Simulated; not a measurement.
# SiGe: a trial structure relaxed, part 2 of 2

Aim: relax a trial structure of SiGe and see where it ends.

DFT PBE+D3(BJ), scalar-relativistic, plane waves, PAW. Earlier steps stand in the parts before.

## (4) Final relaxation

The end of the coarse run is made exact in the group found at a tolerance of 0.06 Å and reduced to its primitive cell.

The input, input.yaml:

```yaml
crystal:
  lattice:
    - [1.9725276598, 1.1388393754, 6.4639790173]
    - [-1.9725276598, 1.1388393754, 6.4639790173]
    - [0.0, -2.2776787508, 6.4639790173]
  atoms:
    - { symbol: Si, position: [0.4386671164, 0.4386671164, 0.4386671164] }
    - { symbol: Si, position: [0.5613328836, 0.5613328836, 0.5613328836] }
    - { symbol: Ge, position: [0.7319956702, 0.7319956702, 0.7319956702] }
    - { symbol: Ge, position: [0.2680043298, 0.2680043298, 0.2680043298] }
basis:
  ecutwfc: 420
kpoints:
  mp_grid: { grid: [12, 12, 12] }
hamiltonian:
  xc: pbe
  dispersion: d3bj
scf:
  occupations: { method: gaussian, width: 0.1 }
output:
  forces: true
  stress: true
  eigenvalues: true
  write_density: true
  write_potential: true
  elf: true
  volumetric_format: npy
relax:
  adjacent_minimum: "off"
  f_tol: 0.01
  max_steps: 80
  cell: { stress_tol: 0.05 }
```

The run is started by

```sh
$ dft run input.yaml --threads 1 --pin off --max-ram 2560MiB --backend cpu --events-out ev --progress --plain --runs-dir out
```

Standard output:

```text
Warning: RAYON_NUM_THREADS=1 ignored (pool sized by the plan → 1); use --threads N
basis.fft_grid_basis auto: the FFT boxes are laid along the combinations [[1, -1, 0], [0, 1, 0], [0, -1, 1]] of the cell's own vectors, 3.945, 6.854 and 3.945 Å long. The dense box has 27×48×27 points. Along the cell's own vectors, as sized, it would have 48×48×48, 3.16 times as many. Of the 12 symmetry operations that the crystal satisfies within crystal.symmetry.tolerance (time reversal apart; of a slab, those that keep its plane) the dense box along the cell's own vectors carries 12, and the one as laid loses 8 of those. basis.fft_grid_basis: typed keeps the cell's own vectors: state it where this run's energies or levels are differenced outside the engine with another run's, or held beside a run that keeps those vectors. Those combinations have planes normal to reciprocal vector 3, as the cell's own vectors have. Each planar average written beside output.write_density, output.write_potential has a row for each plane of the box: 27. The volumetric files lie along those combinations, not along the cell's own vectors: a cube or XSF file states them, and fields.json those of NumPy files.
[... 9 set-up lines as earlier in the session ...]
Crystal: 4 atoms, lattice volume = 87.124 Å³
Basis set: ecut = 420 eV, 1731 PW (Γ), FFT grids on a1−a2, a2, −a2+a3, exchange–correlation on 54×96×54 points (8 copies of the dense FFT grid, shifted against one another)
Bands: 22, of which v1, the nominal top of the filled ones, is band 18 counted from 1 (17 counted from 0)
[... 1 set-up line as earlier in the session ...]
Space group: R-3m (ITA 166), of the structure as read, at distance tolerance 4.4e-5 Å
k-points: 189 of 1728
[... 8 set-up lines as earlier in the session ...]
SCF iter   1: F=—  HF=-9861.611436 eV  |F-HF|=—  |Δ(HF+E_count)|=         —  Δρ=2.72e-3  dr2=8.45e-3  ethr=1.77e-3  ⟨swp⟩=5.6  Hψ=19555  notcnv=0
preconditioner: auto → Kerker (q_TF=auto, 2.355 Å⁻¹)  [metal: Δε(μ)=0.011 eV  Ē_g=7.624 eV  σ=0.100 eV  W_gap=0.06  n_scr=22 (ndim 8)  ℏωp=15.9 eV  f_vac=0.006  D(μ)=1.40/eV (n_scr^D=2)]
SCF iter   2: F=—  HF=-9861.609313 eV  |F-HF|=—  |Δ(HF+E_count)|=   2.12e-3  Δρ=1.70e-3  dr2=3.27e-3  ethr=2.35e-5  ⟨swp⟩=2.0  Hψ=7754  notcnv=0
SCF iter   3: F=—  HF=-9861.609072 eV  |F-HF|=—  |Δ(HF+E_count)|=   2.41e-4  Δρ=8.29e-4  dr2=5.32e-4  ethr=9.08e-6  ⟨swp⟩=2.0  Hψ=7483  notcnv=0
SCF iter   4: F=—  HF=-9861.608643 eV  |F-HF|=—  |Δ(HF+E_count)|=   4.29e-4  Δρ=3.11e-4  dr2=7.10e-5  ethr=1.48e-6  ⟨swp⟩=2.0  Hψ=7554  notcnv=0
SCF iter   5: F=—  HF=-9861.608664 eV  |F-HF|=—  |Δ(HF+E_count)|=   2.14e-5  Δρ=1.58e-4  dr2=2.03e-5  ethr=1.97e-7  ⟨swp⟩=2.0  Hψ=7557  notcnv=0
SCF iter   6: F=—  HF=-9861.608655 eV  |F-HF|=—  |Δ(HF+E_count)|=   9.83e-6  Δρ=5.77e-5  dr2=3.85e-6  ethr=5.63e-8  ⟨swp⟩=2.0  Hψ=7341  notcnv=0
SCF iter   7: F=—  HF=-9861.608654 eV  |F-HF|=—  |Δ(HF+E_count)|=   4.82e-7  Δρ=9.32e-6  dr2=1.86e-7  ethr=1.07e-8  ⟨swp⟩=2.0  Hψ=7558  notcnv=0
SCF iter   8: F=-9861.608654 eV  HF=-9861.608654 eV  |F-HF|=3.06e-9  |Δ(HF+E_count)|=   6.21e-8  Δρ=3.72e-6  dr2=1.98e-8  ethr=2.78e-10  ⟨swp⟩=9.1  Hψ=31921  notcnv=0
SCF 1 converged in 8 iterations: F = -9861.608654 eV  dr2 = 1.98e-8
relax step   1: F+E_penalty+E_count = -9861.60865409 eV  Δ(F+E_penalty+E_count) = +0.000e0 eV  max|allowed force component| = 3.770e-2 eV/Å  Δτ_max = 0.0000 Å  P = +0.087 GPa  Ω = 87.124 Å³  (8 SCF iters, dr2 threshold 1.00e-7 eV, accepted)
Crystal: 4 atoms, lattice volume = 87.544 Å³
Basis set: ecut = 420 eV, 1737 PW (Γ), FFT grids on a1−a2, a2, −a2+a3, exchange–correlation on 54×96×54 points (8 copies of the dense FFT grid, shifted against one another)
[... 2 set-up lines as earlier in the session ...]
iter 1 solved again at ethr=5.85e-7 eV; its pass at ethr=3.10e-3 eV (dr2=2.10e-4 eV) is discarded
SCF iter   1: F=—  HF=-9861.608852 eV  |F-HF|=—  |Δ(HF+E_count)|=         —  Δρ=5.38e-4  dr2=2.66e-4  ethr=5.85e-7  ⟨swp⟩=3.2  Hψ=27032  notcnv=0
preconditioner: auto → Kerker (q_TF=auto, 2.353 Å⁻¹)  [metal: Δε(μ)=0.002 eV  Ē_g=7.610 eV  σ=0.100 eV  W_gap=0.01  n_scr=22 (ndim 8)  ℏωp=15.9 eV  f_vac=0.008  D(μ)=1.43/eV (n_scr^D=2)]
SCF iter   2: F=—  HF=-9861.608838 eV  |F-HF|=—  |Δ(HF+E_count)|=   1.37e-5  Δρ=3.31e-4  dr2=1.14e-4  ethr=5.85e-7  ⟨swp⟩=1.0  Hψ=4158  notcnv=0
SCF iter   3: F=—  HF=-9861.608823 eV  |F-HF|=—  |Δ(HF+E_count)|=   1.54e-5  Δρ=5.41e-5  dr2=3.47e-6  ethr=3.17e-7  ⟨swp⟩=2.0  Hψ=5578  notcnv=0
SCF iter   4: F=—  HF=-9861.608824 eV  |F-HF|=—  |Δ(HF+E_count)|=   1.35e-6  Δρ=2.63e-5  dr2=7.51e-7  ethr=1.11e-9  ⟨swp⟩=10.7  Hψ=36914  notcnv=0
SCF iter   5: F=-9861.608824 eV  HF=-9861.608824 eV  |F-HF|=1.12e-7  |Δ(HF+E_count)|=   3.94e-8  Δρ=1.05e-5  dr2=1.61e-7  ethr=1.11e-9  ⟨swp⟩=9.0  Hψ=29890  notcnv=0
SCF 2 converged in 5 iterations: F = -9861.608824 eV  dr2 = 1.61e-7
relax step   2: F+E_penalty+E_count = -9861.60882444 eV  Δ(F+E_penalty+E_count) = -1.703e-4 eV  max|allowed force component| = 3.850e-2 eV/Å  Δτ_max = 0.0065 Å  P = -0.191 GPa  Ω = 87.544 Å³  energy of the carried Pulay correction = -6.212e-5 eV  (5 SCF iters, dr2 threshold 4.00e-7 eV, accepted)
Crystal: 4 atoms, lattice volume = 86.699 Å³
Basis set: ecut = 420 eV, 1725 PW (Γ), FFT grids on a1−a2, a2, −a2+a3, exchange–correlation on 54×96×54 points (8 copies of the dense FFT grid, shifted against one another)
iter 1 solved again at ethr=4.31e-5 eV; its pass at ethr=3.10e-3 eV (dr2=1.55e-2 eV) is discarded
SCF iter   1: F=—  HF=-9861.591203 eV  |F-HF|=—  |Δ(HF+E_count)|=         —  Δρ=3.69e-3  dr2=1.56e-2  ethr=4.31e-5  ⟨swp⟩=1.0  Hψ=23915  notcnv=0
preconditioner: auto → Kerker (q_TF=auto, 2.357 Å⁻¹)  [metal: Δε(μ)=0.003 eV  Ē_g=7.621 eV  σ=0.100 eV  W_gap=0.02  n_scr=22 (ndim 8)  ℏωp=16.0 eV  f_vac=0.003  D(μ)=1.65/eV (n_scr^D=2)]
SCF iter   2: F=—  HF=-9861.589341 eV  |F-HF|=—  |Δ(HF+E_count)|=   1.86e-3  Δρ=2.05e-3  dr2=5.57e-3  ethr=4.31e-5  ⟨swp⟩=1.0  Hψ=4159  notcnv=0
SCF iter   3: F=—  HF=-9861.588449 eV  |F-HF|=—  |Δ(HF+E_count)|=   8.91e-4  Δρ=2.75e-4  dr2=7.81e-5  ethr=1.55e-5  ⟨swp⟩=2.0  Hψ=5071  notcnv=0
SCF iter   4: F=—  HF=-9861.588458 eV  |F-HF|=—  |Δ(HF+E_count)|=   8.16e-6  Δρ=1.46e-4  dr2=1.96e-5  ethr=2.17e-7  ⟨swp⟩=2.0  Hψ=7570  notcnv=0
SCF iter   5: F=—  HF=-9861.588451 eV  |F-HF|=—  |Δ(HF+E_count)|=   6.29e-6  Δρ=5.19e-5  dr2=4.65e-6  ethr=5.44e-8  ⟨swp⟩=2.0  Hψ=7434  notcnv=0
SCF iter   6: F=—  HF=-9861.588453 eV  |F-HF|=—  |Δ(HF+E_count)|=   1.27e-6  Δρ=1.42e-5  dr2=3.23e-7  ethr=1.29e-8  ⟨swp⟩=2.0  Hψ=5337  notcnv=0
SCF iter   7: F=-9861.588453 eV  HF=-9861.588453 eV  |F-HF|=1.85e-8  |Δ(HF+E_count)|=   1.13e-7  Δρ=5.13e-6  dr2=4.42e-8  ethr=3.54e-10  ⟨swp⟩=9.9  Hψ=31023  notcnv=0
SCF 3 converged in 7 iterations: F = -9861.588453 eV  dr2 = 4.42e-8
relax step   3: F+E_penalty+E_count = -9861.58845272 eV  Δ(F+E_penalty+E_count) = +2.037e-2 eV  max|allowed force component| = 2.274e-1 eV/Å  Δτ_max = 0.0609 Å  P = +0.231 GPa  Ω = 86.699 Å³  energy of the carried Pulay correction = +6.311e-5 eV  (7 SCF iters, dr2 threshold 1.28e-7 eV, rejected (line search))
Crystal: 4 atoms, lattice volume = 87.275 Å³
iter 1 solved again at ethr=3.18e-5 eV; its pass at ethr=3.10e-3 eV (dr2=1.14e-2 eV) is discarded
SCF iter   1: F=—  HF=-9861.611790 eV  |F-HF|=—  |Δ(HF+E_count)|=         —  Δρ=3.19e-3  dr2=1.18e-2  ethr=3.18e-5  ⟨swp⟩=1.0  Hψ=24007  notcnv=0
preconditioner: auto → Kerker (q_TF=auto, 2.354 Å⁻¹)  [metal: Δε(μ)=0.010 eV  Ē_g=7.616 eV  σ=0.100 eV  W_gap=0.06  n_scr=22 (ndim 8)  ℏωp=15.9 eV  f_vac=0.009  D(μ)=1.44/eV (n_scr^D=2)]
SCF iter   2: F=—  HF=-9861.610263 eV  |F-HF|=—  |Δ(HF+E_count)|=   1.53e-3  Δρ=1.77e-3  dr2=4.20e-3  ethr=3.18e-5  ⟨swp⟩=1.0  Hψ=4161  notcnv=0
SCF iter   3: F=—  HF=-9861.609523 eV  |F-HF|=—  |Δ(HF+E_count)|=   7.41e-4  Δρ=2.37e-4  dr2=5.41e-5  ethr=1.17e-5  ⟨swp⟩=2.0  Hψ=5092  notcnv=0
SCF iter   4: F=—  HF=-9861.609547 eV  |F-HF|=—  |Δ(HF+E_count)|=   2.43e-5  Δρ=1.21e-4  dr2=1.28e-5  ethr=1.50e-7  ⟨swp⟩=2.0  Hψ=7572  notcnv=0
SCF iter   5: F=—  HF=-9861.609537 eV  |F-HF|=—  |Δ(HF+E_count)|=   9.69e-6  Δρ=4.49e-5  dr2=3.46e-6  ethr=3.54e-8  ⟨swp⟩=2.0  Hψ=7551  notcnv=0
SCF iter   6: F=—  HF=-9861.609539 eV  |F-HF|=—  |Δ(HF+E_count)|=   1.37e-6  Δρ=1.32e-5  dr2=2.50e-7  ethr=9.61e-9  ⟨swp⟩=2.0  Hψ=5313  notcnv=0
SCF iter   7: F=—  HF=-9861.609539 eV  |F-HF|=—  |Δ(HF+E_count)|=   6.16e-8  Δρ=4.45e-6  dr2=3.40e-8  ethr=6.94e-10  ⟨swp⟩=2.0  Hψ=7491  notcnv=0
SCF iter   8: F=—  HF=-9861.609539 eV  |F-HF|=—  |Δ(HF+E_count)|=   2.17e-8  Δρ=1.13e-6  dr2=2.92e-9  ethr=9.44e-11  ⟨swp⟩=2.0  Hψ=5660  notcnv=0
SCF iter   9: F=—  HF=-9861.609539 eV  |F-HF|=—  |Δ(HF+E_count)|=   2.76e-9  Δρ=4.78e-7  dr2=4.64e-10  ethr=8.10e-12  ⟨swp⟩=2.0  Hψ=5670  notcnv=0
SCF iter  10: F=—  HF=-9861.609539 eV  |F-HF|=—  |Δ(HF+E_count)|=  5.98e-10  Δρ=1.68e-7  dr2=4.36e-11  ethr=1.29e-12  ⟨swp⟩=2.0  Hψ=5648  notcnv=0
SCF iter  11: F=-9861.609539 eV  HF=-9861.609539 eV  |F-HF|=1.82e-12  |Δ(HF+E_count)|=  4.91e-11  Δρ=3.37e-8  dr2=1.46e-12  ethr=1.00e-12  ⟨swp⟩=5.8  Hψ=17119  notcnv=0
SCF 4 converged in 11 iterations: F = -9861.609539 eV  dr2 = 1.46e-12
relax step   4: F+E_penalty+E_count = -9861.60953888 eV  Δ(F+E_penalty+E_count) = -7.144e-4 eV  max|allowed force component| = 7.391e-3 eV/Å  Δτ_max = 0.0095 Å  P = -0.014 GPa  Ω = 87.275 Å³  energy of the carried Pulay correction = -2.245e-5 eV  (11 SCF iters, accepted)
[... 1 set-up line as earlier in the session ...]
iter 1 solved again at ethr=2.21e-7 eV; its pass at ethr=3.10e-3 eV (dr2=7.96e-5 eV) is discarded
SCF iter   1: F=—  HF=-9861.608925 eV  |F-HF|=—  |Δ(HF+E_count)|=         —  Δρ=1.96e-4  dr2=7.13e-7  ethr=2.21e-7  ⟨swp⟩=3.0  Hψ=29190  notcnv=0
preconditioner: auto → Kerker (q_TF=auto, 2.354 Å⁻¹)  [metal: Δε(μ)=0.009 eV  Ē_g=7.615 eV  σ=0.100 eV  W_gap=0.05  n_scr=22 (ndim 8)  ℏωp=15.9 eV  f_vac=0.007  D(μ)=1.43/eV (n_scr^D=2)]
SCF iter   2: F=—  HF=-9861.609403 eV  |F-HF|=—  |Δ(HF+E_count)|=   4.78e-4  Δρ=9.93e-5  dr2=1.78e-7  ethr=1.98e-9  ⟨swp⟩=2.3  Hψ=7407  notcnv=0
SCF iter   3: F=—  HF=-9861.609562 eV  |F-HF|=—  |Δ(HF+E_count)|=   1.58e-4  Δρ=3.88e-6  dr2=2.99e-9  ethr=4.95e-10  ⟨swp⟩=2.6  Hψ=6924  notcnv=0
SCF iter   4: F=—  HF=-9861.609562 eV  |F-HF|=—  |Δ(HF+E_count)|=   1.40e-7  Δρ=8.89e-7  dr2=3.72e-10  ethr=8.29e-12  ⟨swp⟩=2.0  Hψ=7564  notcnv=0
SCF iter   5: F=—  HF=-9861.609562 eV  |F-HF|=—  |Δ(HF+E_count)|=   9.54e-9  Δρ=2.81e-7  dr2=1.42e-10  ethr=1.03e-12  ⟨swp⟩=2.0  Hψ=4589  notcnv=0
SCF iter   6: F=-9861.609562 eV  HF=-9861.609562 eV  |F-HF|=1.64e-11  |Δ(HF+E_count)|=  1.84e-10  Δρ=1.20e-7  dr2=1.83e-11  ethr=1.00e-12  ⟨swp⟩=4.9  Hψ=18669  notcnv=0
SCF 5 converged in 6 iterations: F = -9861.609562 eV  dr2 = 1.83e-11
relax step   5: F+E_penalty+E_count = -9861.60956205 eV  Δ(F+E_penalty+E_count) = -2.317e-5 eV  max|allowed force component| = 7.396e-3 eV/Å  Δτ_max = 0.0000 Å  P = -0.014 GPa  Ω = 87.275 Å³  stress off target by 1.64e-2 GPa  SCF on the basis re-selected at this cell (its energy is not comparable with the rows above)  (6 SCF iters)
basis re-selected at this cell: Δ(F+E_penalty+E_count) = -2.317e-5 eV, ΔP = +0.000 GPa vs the last step (what re-selecting the basis moved, of the pressure what is left beyond the Pulay correction that the steps carried, after the strain that the cell walked since its last selection, with what the two solves' SCF thresholds leave and, on support functions, any second-order correction that the steps lacked; it is no measure of the basis error at this ecutwfc). This SCF's stress stands 1.64e-2 GPa from its target on what of the cell is left free (relax.cell.stress_tol is 5.00e-2 GPa) and its largest allowed force component is 7.40e-3 eV/Å (relax.f_tol is 1.00e-2 eV/Å): within both
SCF converged after 6 iterations
Free energy (F): -9861.609562 eV
Harris-Foulkes:  -9861.609562 eV  (|F-HF|=1.64e-11)
Internal energy: -9861.602407 eV  (E = F + TS)
E sigma→0 (E₀):  -9861.605985 eV
Entropy (-TS):   -0.007155 eV (-1.789 meV/atom)
Fermi energy:    7.099125 eV
--- Per-component energies (eV) ---
  E_band       = -313.242911
  E_kinetic    = 300.834513
  E_local      = -5354.841404  (includes V_loc(G=0)·N_el)
  E_nonlocal   = 886.882220
  E_hartree    = 2350.890593
  E_xc         = -260.458313
  E_vxc        = -221.171441  (∫ρ·V_xc dr)
  E_paw        = -5062.822360  (= ΣΔE_a)
  E_vpaw       = -626.728705  (= ΣTr[D̂ρ^β])
  E_aug_tail   = 0.000643  (compensation charges beyond the density's cutoff)
  E_ewald      = -2720.811190
  E_disp       = -1.277109  (pairwise vdW)
  E_smearing   = -0.007155  (= −TS)
  E_closure    = 0.000000  (closes the sum)
  Σ components = -9861.609562   (vs F -9861.609562, Δ=0.00e0)
--- Forces (eV/Å), atoms counted from 1 ---
  atom   1  Si     0.00000000    -0.00000000    -0.00064795
  atom   2  Si    -0.00000000     0.00000000     0.00064795
  atom   3  Ge    -0.00000000     0.00000000     0.00739598
  atom   4  Ge     0.00000000    -0.00000000    -0.00739598
  max |Σ_I F_I| component: 3.70e-17 eV/Å
--- Stress (GPa, compression-positive) ---
       -0.016351       0.000000      -0.000000
        0.000000      -0.016351       0.000000
       -0.000000       0.000000      -0.008614
  P = ⅓ Tr σ = -0.0138 GPa (-0.138 kbar)
--- Band table (eV; the first three rows and the last of 189) ---
  k-point 0: bands = ["-17.2952", "-17.2885", "-17.2730", "-17.2730", "-17.2664", "-17.2664", "-17.2200", "-17.2200", "-17.2155", "-17.2155", "-4.9919", "-3.1088", "0.5221", "6.3510", "6.3510", "6.4175", "6.4175", "6.9660", "7.2445", "9.5870", "9.6932", "10.1083"]
  k-point 1: bands = ["-17.2948", "-17.2882", "-17.2733", "-17.2732", "-17.2666", "-17.2661", "-17.2200", "-17.2195", "-17.2157", "-17.2150", "-4.9108", "-3.0395", "0.5783", "5.1877", "5.6033", "6.1192", "6.3417", "7.6161", "7.9359", "9.5791", "9.9684", "10.1829"]
  k-point 2: bands = ["-17.2936", "-17.2877", "-17.2739", "-17.2738", "-17.2671", "-17.2656", "-17.2200", "-17.2180", "-17.2161", "-17.2135", "-4.6696", "-2.8334", "0.7149", "3.7450", "4.4933", "5.7207", "6.0266", "7.8519", "8.0543", "9.7330", "10.0272", "10.9561"]
  k-point 188: bands = ["-17.2955", "-17.2882", "-17.2728", "-17.2728", "-17.2664", "-17.2664", "-17.2200", "-17.2200", "-17.2156", "-17.2156", "-4.3454", "-4.2297", "2.4501", "4.0721", "5.8889", "5.8889", "7.0801", "7.0801", "7.7815", "9.0252", "10.2546", "10.2546"]
--- Relaxed structure (4 steps of the walk, 3 accepted, 1 SCFs on fresh bases) ---
  F+E_penalty+E_count = -9861.60956205 eV   max|allowed force component| = 7.396e-3 eV/Å   (the final SCF, on the basis selected at the relaxed cell)
  cell:  # Å, volume = 87.2753 Å³
    - [1.9691269844336081, 1.1368759945312994, 6.497604349125175]
    - [-1.9691269844336081, 1.1368759945312994, 6.497604349125175]
    - [1.6639510830355813e-18, -2.273751989062599, 6.497604349125175]
  atoms:
    - { symbol: Si, position: [0.43874036247417625, 0.43874036247417625, 0.43874036247417625] }
    - { symbol: Si, position: [0.5612596375258238, 0.5612596375258238, 0.5612596375258238] }
    - { symbol: Ge, position: [0.7317653203912025, 0.7317653203912025, 0.7317653203912025] }
    - { symbol: Ge, position: [0.2682346796087976, 0.2682346796087976, 0.2682346796087976] }
```

It took 4 min on 1 thread of Arm Neoverse N1, shared host; peak memory 0.57 GiB.

Step by step:

| step | energy from step 1 (eV/cell) | largest force component (eV/Å) | pressure (GPa) | volume (Å³) |
| --- | --- | --- | --- | --- |
| 1 | 0.0000 | 0.0377 | 0.09 | 87.12 |
| 2 | -0.0002 | 0.0385 | -0.19 | 87.54 |
| 3 | 0.0202 | 0.2274 | 0.23 | 86.70 |
| 4 | -0.0009 | 0.0074 | -0.01 | 87.28 |
| 5 | -0.0009 | 0.0074 | -0.01 | 87.28 |

Step 1 is the start. Step 5 repeats the geometry before it on a plane-wave basis chosen anew for that cell, so its energy need not be comparable with the rows above. Step 3 was tried and not accepted.

Lengths and angles in the start's conventional setting:

|  | before | after | change |
| --- | --- | --- | --- |
| a (Å) | 3.945 | 3.938 | -0.2 % |
| b (Å) | 3.945 | 3.938 | -0.2 % |
| c (Å) | 19.392 | 19.493 | +0.5 % |
| volume (Å³/atom) | 21.78 | 21.82 | +0.2 % |
| shortest distance (Å) | 2.379 | 2.388 | +0.4 % |
| space group (0.01 Å) | R-3m | R-3m | same |

Forces and stress were held to the start's 12 operations: a distortion of lower symmetry was not tested.

Axes a, b and c in the maps are those of this run's conventional cell (a, b, c = 3.938, 3.938, 19.493 Å).

Density in a lattice plane of the grid's cell (edges 3.94 and 19.49 Å, at 0.000 of the third edge), which holds Si and Ge.

Values in e/Å³, 12 rows by 6 columns:
```
 0.03  0.08  0.29  0.52  0.29  0.08
 0.03  0.04  0.08  0.12  0.08  0.04
14.16  1.06  0.29  0.20  0.29  1.06
 0.19  0.13  0.08  0.06  0.08  0.13
 0.19  0.41  0.29  0.23  0.29  0.41
 0.50  0.29  0.08  0.04  0.08  0.29
 0.19  0.41  0.29  0.23  0.29  0.41
 0.19  0.13  0.08  0.06  0.08  0.13
14.16  1.06  0.29  0.20  0.29  1.06
 0.03  0.04  0.08  0.12  0.08  0.04
 0.03  0.08  0.29  0.52  0.29  0.08
 0.02  0.03  0.07  0.11  0.07  0.03
```
Columns run along the first of these edges and rows up along the second, over one cell in 6 and 12 even steps from the bottom left corner. Atoms in the plane (fractional): Si at (0.00, 0.44), Si at (0.00, 0.56), Ge at (0.00, 0.73), Ge at (0.00, 0.27).

ELF in the same plane.

Ten even steps from '0' (0.01) to '9' (0.91):
```
015751
017971
002420
234443
037573
244144
222322
476467
456365
982028
456365
476467
222322
244144
037573
234443
002420
017971
015751
001210
```
Columns run along the first of these edges and rows up along the second, over one cell in 6 and 20 even steps from the bottom left corner. Atoms in the plane (fractional): Si at (0.00, 0.44), Si at (0.00, 0.56), Ge at (0.00, 0.73), Ge at (0.00, 0.27).

Both are smooth fields of the valence electrons: close to the nuclei they are not physical.

Maxima of ELF outside the ion cores: 0.91 on the Si–Ge line, 0.9 Å from Si; 0.91 on the Si–Si line, 1.2 Å from Si; 0.50 beside Ge, off the lines to its neighbours, 1.2 Å from Ge.

## (5) Variant: pseudopotentials.kind nc, lower_state_search light, ecutwfc left out

The input, input.yaml:

```yaml
crystal:
  lattice:
    - [1.9691269844, 1.1368759945, 6.4976043491]
    - [-1.9691269844, 1.1368759945, 6.4976043491]
    - [0.0, -2.2737519891, 6.4976043491]
  atoms:
    - { symbol: Si, position: [0.4387403625, 0.4387403625, 0.4387403625] }
    - { symbol: Si, position: [0.5612596375, 0.5612596375, 0.5612596375] }
    - { symbol: Ge, position: [0.7317653204, 0.7317653204, 0.7317653204] }
    - { symbol: Ge, position: [0.2682346796, 0.2682346796, 0.2682346796] }
kpoints:
  mp_grid: { grid: [12, 12, 12] }
hamiltonian:
  xc: pbe
  dispersion: d3bj
  pseudopotentials: { kind: nc }
scf:
  occupations: { method: gaussian, width: 0.1 }
  lower_state_search: light
output:
  forces: true
  eigenvalues: true
  stress: true
```

The run is started by

```sh
$ dft run input.yaml --threads 1 --pin off --max-ram 2560MiB --backend cpu --events-out ev --progress --plain --runs-dir out
```

Standard output, cut to the lines that bear on the results:

```text
Warning: RAYON_NUM_THREADS=1 ignored (pool sized by the plan → 1); use --threads N
[...]
Pseudopotentials: kind: nc
Pseudopotential: Si, nc, valence charge 4, recommended cutoff 489.804952 eV (normal), Si.nc.paw
Pseudopotential: Ge, nc, valence charge 14, recommended cutoff 1061.244064 eV (normal), Ge.nc.paw
[... 1 set-up line as earlier in the session ...]
[...]
Crystal: 4 atoms, lattice volume = 87.275 Å³
[...]
  atom   1  Si     0.00000000    -0.00000000     0.00173241
  atom   2  Si    -0.00000000     0.00000000    -0.00173241
  atom   3  Ge    -0.00000000     0.00000000    -0.00147216
  atom   4  Ge     0.00000000    -0.00000000     0.00147216
[...]
--- Stress (GPa, compression-positive) ---
        0.018222       0.000000      -0.000000
        0.000000       0.018222       0.000000
        0.000000       0.000000      -0.006291
  P = ⅓ Tr σ = 0.0101 GPa (0.101 kbar)
--- Band table (eV; the first three rows and the last of 189) ---
[... band rows left out ...]
[...]
```

It took 2.1 min on 1 thread of Arm Neoverse N1, shared host; peak memory 1 GiB.

| run | ending | energy change | pressure (GPa) | gap (eV) | force (eV/Å) | cycles | time |
| --- | --- | --- | --- | --- | --- | --- | --- |
| step 4 | converged | - | 0.0 | 0.00 | 0.01 | - | 4 min |
| variant | converged | not comparable | 0.0 | 0.00 | 0.00 | 9 | 2.1 min |

A change of potentials puts the total energy on another scale; pressure, gap, moments and forces, where computed, barely move.

## (6) Results

What follows sums up all 2 parts. Changes of volume or cell count from the first structure of part 1.

| quantity | value |
| --- | --- |
| symmetry at the end (tolerance 0.05 Å) | space group R-3m (No. 166) |
| conventional cell | a = 3.938 Å, b = 3.938 Å, c = 19.493 Å, α = 90.00°, β = 90.00°, γ = 120.00° |
| volume | 21.82 Å³/atom |
| energy over the elements | +0.29 eV/atom |
| gap on the mesh | none (metal) |

The space group R-3m (No. 166) is kept, and the volume per atom shrinks by 19.3 % from the first guess. The formation energy is positive, so the separate elements lie lower. No finished test with a distortion of lower symmetry is shown, so the end may be a saddle point. Near these geometries the D3 coefficients change with coordination, as the log warns; steps in energy, slope or pressure can stem from that.
